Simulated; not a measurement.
# C₂H₇ClGeSe: a spread of methods and bases

Aim: run C₂H₇ClGeSe under a spread of inputs, and see what each costs and gives.

The runs use an electronic-structure code, Gaussian basis; the settings change from run to run.

### 1 The molecule

The geometry comes from an earlier relaxation with PBE0-D4 in a triple-zeta def2 set; it is a stationary point, not always the lowest conformer.

SMILES `[CH3][Ge]([CH3])([Cl])[SeH]`, 12 atoms, charge 0, spin multiplicity 1.

Atoms are counted from 1 here; the program's logs count them from 0.

Bond lengths: C1–Ge2 1.941 Å, C1–H6 1.091 Å, C1–H7 1.090 Å, C1–H8 1.091 Å, Ge2–C3 1.941 Å, Ge2–Cl4 2.174 Å, Ge2–Se5 2.354 Å, C3–H9 1.090 Å, C3–H10 1.091 Å, C3–H11 1.091 Å, Se5–H12 1.468 Å. Angles: Ge2–C1–H6 109.7°, Ge2–C1–H7 109.8°, Ge2–C1–H8 109.4°, H6–C1–H7 109.3°, H6–C1–H8 109.7°, H7–C1–H8 108.9°, C1–Ge2–C3 115.6°, C1–Ge2–Cl4 105.8°, C1–Ge2–Se5 111.4°, C3–Ge2–Cl4 106.9°, C3–Ge2–Se5 107.3°, Cl4–Ge2–Se5 109.5°, Ge2–C3–H9 109.9°, Ge2–C3–H10 109.3°, Ge2–C3–H11 110.0°, H9–C3–H10 108.9°, H9–C3–H11 109.3°, H10–C3–H11 109.4° and more.

### 2 RPA/6-31G

This run has atoms shaken by 0.03 Å, relativity set to scalar, high accuracy.

Input file in.yaml:

```yaml
crystal:
  periodic: [false, false, false]
  atoms:
    - {symbol: C, position_ang: [-1.615986, 0.194503, 0.374287]}
    - {symbol: Ge, position_ang: [0.213355, 0.101478, -0.395861]}
    - {symbol: C, position_ang: [1.402794, -1.181620, 0.401663]}
    - {symbol: Cl, position_ang: [-0.202257, -0.516147, -2.459732]}
    - {symbol: Se, position_ang: [1.209188, 2.202786, -0.365140]}
    - {symbol: H, position_ang: [-1.502630, 0.492772, 1.468925]}
    - {symbol: H, position_ang: [-2.240360, 0.862386, -0.090761]}
    - {symbol: H, position_ang: [-2.005472, -0.839002, 0.403516]}
    - {symbol: H, position_ang: [2.339908, -1.118668, -0.192804]}
    - {symbol: H, position_ang: [0.959981, -2.153326, 0.275421]}
    - {symbol: H, position_ang: [1.585014, -0.945269, 1.389388]}
    - {symbol: H, position_ang: [-0.023243, 2.943676, -0.758416]}
basis:
  gaussian: {orbitals: 6-31G}
hamiltonian: {xc: {name: PBE0}, pseudopotentials: {relativity: scalar}}
correlation: {method: rpa}
accuracy: high
```

Started as:

```console
dft run in.yaml --threads 2 --pin off --events-out ev --progress --plain --max-ram 32768MiB --backend cpu
```

The log of the run:

```text
Functional definition: PBE0
  name "PBE0"
  cite "Adamo & Barone, J. Chem. Phys. 110, 6158 (1999) doi:10.1063/1.478522"
  cite "Perdew, Burke & Ernzerhof, Phys. Rev. Lett. 77, 3865 (1996) doi:10.1103/PhysRevLett.77.3865"
  parent pbe
  parameter a = 0.25
  parameter kappa = 0.804
  parameter beta = 0.06672455060314922
  exchange = (1 - a)*pbe_x(kappa = kappa, mu = beta*pi^2/3) + a*exact_x
  correlation = pbe_c(beta = beta)
2236 factors; integrals over basis functions are off by at most 8.0e-9 eV
mean field evaluation 1: about -137644.7163 eV, gradient 5.2e1 eV
mean field evaluation 2: about -137644.9271 eV, gradient 5.2e1 eV
mean field evaluation 4: about -137651.2815 eV, gradient 4.4e0 eV
mean field evaluation 8: about -137651.3270 eV, gradient 4.6e-1 eV
mean field evaluation 16: about -137651.3273 eV, gradient 8.9e-5 eV
mean field -137651.32729152 eV, -5058.5929745427 hartree, gradient 4.7e-8 eV, S^2 0.000000; 0 other end points of the search recorded, 0 dependent functions left out
25 core orbitals not correlated: weight in the atoms' cores, before any rotation towards them, 0.999 or more for the frozen orbitals, at most 0.000 for the correlated occupied ones
reference -137546.60141879 eV, -5054.7443697056 hartree; 26, 26 occupied and 52, 52 virtual orbitals, 2236 factors
Total energy: -137569.82390949 eV, -5055.5977804979 hartree
Relativity: scalar
```

Wall time 25 s (2 threads, shared host).

### 3 r2SCAN0/cc-pVTZ-DK

Set apart from the defaults: charge +1, multiplicity 2, atoms shaken by 0.08 Å.

Input file in.yaml:

```yaml
crystal:
  periodic: [false, false, false]
  atoms:
    - {symbol: C, position_ang: [-1.615750, 0.166233, 0.359750]}
    - {symbol: Ge, position_ang: [0.167526, 0.167876, -0.422899]}
    - {symbol: C, position_ang: [1.523994, -1.160735, 0.394268]}
    - {symbol: Cl, position_ang: [-0.053564, -0.373445, -2.525503]}
    - {symbol: Se, position_ang: [1.326289, 2.110500, -0.469860]}
    - {symbol: H, position_ang: [-1.540623, 0.339803, 1.477621]}
    - {symbol: H, position_ang: [-2.201167, 0.811421, -0.229255]}
    - {symbol: H, position_ang: [-2.031426, -0.847524, 0.242406]}
    - {symbol: H, position_ang: [2.353917, -1.183079, -0.121025]}
    - {symbol: H, position_ang: [0.949808, -2.055008, 0.316095]}
    - {symbol: H, position_ang: [1.512787, -0.946288, 1.415847]}
    - {symbol: H, position_ang: [-0.049561, 2.977326, -0.701338]}
basis:
  gaussian: {orbitals: cc-pVTZ-DK}
total_charge: 1
magnetization: {spin_polarized: true, initial_magnetization: 1}
hamiltonian: {xc: {name: r2SCAN0}}
output: {forces: true}
```

The command is unchanged.

The log of the run, shortened:

```text
Functional definition: r2SCAN0
  name "r2SCAN0"
  cite "Bursch, Neugebauer, Ehlert & Grimme, J. Chem. Phys. 156, 134105 (2022) doi:10.1063/5.0086040"
  cite "Furness, Kaplan, Ning, Perdew & Sun, J. Phys. Chem. Lett. 11, 8208 (2020) doi:10.1021/acs.jpclett.0c02405"
  cite "Furness, Kaplan, Ning, Perdew & Sun, J. Phys. Chem. Lett. 11, 9248 (2020) doi:10.1021/acs.jpclett.0c03077"
  parent r2scan
[...]
1912 factors; their error is unknown
[...]
mean field -137971.79550451 eV, -5070.3699641489 hartree, gradient 2.6e-5 eV, S^2 0.758258; 2 other end points of the search recorded, 0 dependent functions left out
[...]
reference -137971.79551622 eV, -5070.3699645792 hartree; 51, 50 occupied and 227, 228 virtual orbitals, 1912 factors
Total energy: -137971.79551622 eV, -5070.3699645792 hartree
Relativity: scalar
[...]
Atom 2 at     1.523994    -1.160735     0.394268 Å, force    -6.147617     1.415579     0.603534 eV/Å
Atom 3 at    -0.053564    -0.373445    -2.525503 Å, force     0.233416     0.595160     0.525863 eV/Å
Atom 4 at     1.326289     2.110500    -0.469860 Å, force    -1.346346     3.289108    -0.701178 eV/Å
Atom 5 at    -1.540623     0.339803     1.477621 Å, force    -0.342643     0.293779    -1.576653 eV/Å
Atom 6 at    -2.201167     0.811421    -0.229255 Å, force    -0.904934     1.065769    -0.101883 eV/Å
Atom 7 at    -2.031426    -0.847524     0.242406 Å, force     0.464649     0.318099    -0.135800 eV/Å
Atom 8 at     2.353917    -1.183079    -0.121025 Å, force     4.360659    -0.070375    -2.236298 eV/Å
Atom 9 at     0.949808    -2.055008     0.316095 Å, force    -0.142820    -0.856957    -0.376845 eV/Å
Atom 10 at     1.512787    -0.946288     1.415847 Å, force     0.776277     0.519653     1.495796 eV/Å
Atom 11 at    -0.049561     2.977326    -0.701338 Å, force     2.168258    -1.086324     0.327404 eV/Å
Dipole moment:    -0.018384     0.535061     0.609099 e Å
```

Wall time 1.7 min (2 threads, shared host); peak memory 1.7 GiB.

Largest force 6.337 eV/Å, ⟨S²⟩ 0.758.

### 4 B97/aug-cc-pVDZ

Options: unrestricted orbitals, atoms shaken by 0.03 Å, a point charge of -1.00 e beside it, the search for lower states set to light.

Input file in.yaml:

```yaml
crystal:
  periodic: [false, false, false]
  atoms:
    - {symbol: C, position_ang: [-1.613003, 0.205678, 0.394366]}
    - {symbol: Ge, position_ang: [0.115169, 0.079643, -0.367917]}
    - {symbol: C, position_ang: [1.395499, -1.123543, 0.319381]}
    - {symbol: Cl, position_ang: [-0.164633, -0.499536, -2.499760]}
    - {symbol: Se, position_ang: [1.188188, 2.198781, -0.317517]}
    - {symbol: H, position_ang: [-1.501430, 0.399178, 1.418898]}
    - {symbol: H, position_ang: [-2.250807, 0.841389, -0.125461]}
    - {symbol: H, position_ang: [-2.064418, -0.823754, 0.313474]}
    - {symbol: H, position_ang: [2.347470, -1.191167, -0.110552]}
    - {symbol: H, position_ang: [0.943947, -2.196964, 0.327490]}
    - {symbol: H, position_ang: [1.604390, -0.917697, 1.404915]}
    - {symbol: H, position_ang: [-0.031140, 2.916243, -0.872768]}
basis:
  gaussian: {orbitals: aug-cc-pVDZ, point_charges: [{charge: -1.00, position_ang: [6.127, 0.156, -0.590]}]}
magnetization: {spin_polarized: true, initial_magnetization: 0}
hamiltonian: {xc: {name: B97}}
scf: {lower_state_search: light}
```

Same command.

The log of the run, shortened:

```text
Functional definition: B97
  name "B97"
  cite "Becke, J. Chem. Phys. 107, 8554 (1997) doi:10.1063/1.475007"
[...]
      + integral(e_c_pw_opposite_spin*poly(b97_u_opposite, cos0, cos1, cos2))
2147 factors; integrals over basis functions are off by at most 1.1e-3 eV
[...]
mean field -136571.74515745 eV, -5018.9190628824 hartree, gradient 3.5e-5 eV, S^2 0.000000; 0 other end points of the search recorded, 0 dependent functions left out
reference -136571.74521881 eV, -5018.9190651374 hartree; 51, 51 occupied and 157, 157 virtual orbitals, 2147 factors
Total energy: -136571.74521881 eV, -5018.9190651374 hartree
```

Wall time 55 s (2 threads, shared host); peak memory 1.4 GiB.

⟨S²⟩ 0.000.

### 5 PBE-QIDH/aug-cc-pVTZ

Options: atoms shaken by 0.03 Å, density fitting with cc-pVTZ-jkfit.

Input file in.yaml:

```yaml
crystal:
  periodic: [false, false, false]
  atoms:
    - {symbol: C, position_ang: [-1.641836, 0.158756, 0.493178]}
    - {symbol: Ge, position_ang: [0.204771, 0.060672, -0.327830]}
    - {symbol: C, position_ang: [1.369827, -1.135639, 0.371300]}
    - {symbol: Cl, position_ang: [-0.200949, -0.510774, -2.449500]}
    - {symbol: Se, position_ang: [1.186154, 2.172976, -0.294029]}
    - {symbol: H, position_ang: [-1.529612, 0.475056, 1.525017]}
    - {symbol: H, position_ang: [-2.253205, 0.840186, -0.118659]}
    - {symbol: H, position_ang: [-2.074532, -0.813735, 0.312797]}
    - {symbol: H, position_ang: [2.286929, -1.164797, -0.133271]}
    - {symbol: H, position_ang: [0.956331, -2.131297, 0.238918]}
    - {symbol: H, position_ang: [1.632517, -0.979418, 1.423848]}
    - {symbol: H, position_ang: [0.012433, 2.838417, -0.809646]}
basis:
  gaussian: {orbitals: aug-cc-pVTZ, fitting: {mean_field: cc-pVTZ-jkfit}}
hamiltonian: {xc: {name: PBE-QIDH}}
```

Started as:

```console
dft run in.yaml --threads 2 --pin off --events-out ev --progress --plain --max-ram 32768MiB --backend cuda --devices 0, --max-vram 18GiB
```

The log of the run, shortened:

```text
Functional definition: PBE-QIDH
  name "PBE-QIDH"
  cite "Brémond, Sancho-García, Pérez-Jiménez & Adamo, J. Chem. Phys. 141, 031101 (2014) doi:10.1063/1.4890314"
  cite "Perdew, Burke & Ernzerhof, Phys. Rev. Lett. 77, 3865 (1996) doi:10.1103/PhysRevLett.77.3865"
[...]
903 factors; integrals over basis functions are off by at most 7.2e-1 eV
[...]
mean field -136532.35188944 eV, -5017.4713869850 hartree, gradient 3.7e-6 eV, S^2 0.000000; 0 other end points of the search recorded, 0 dependent functions left out
25 core orbitals not correlated: weight in the atoms' cores, before any rotation towards them, 1.000 or more for the frozen orbitals, at most 0.000 for the correlated occupied ones
reference -136532.35191114 eV, -5017.4713877822 hartree; 26, 26 occupied and 370, 370 virtual orbitals, 903 factors
second order -30.66442553 eV of doubles, -0.00000000 eV of singles
Total energy: -136542.57338631 eV, -5017.8470200666 hartree
```

It took 14 s on 1 × H100 (card shared with other runs) with 2 threads, shared host; peak host memory 1.5 GiB.

(Continued in part 2 of 2.)

Hardware used for the timed runs behind this: 2 threads (processor not recorded), plus one NVIDIA H100 GPU for one of the runs. Some GPUs were shared, and the program was a development build.
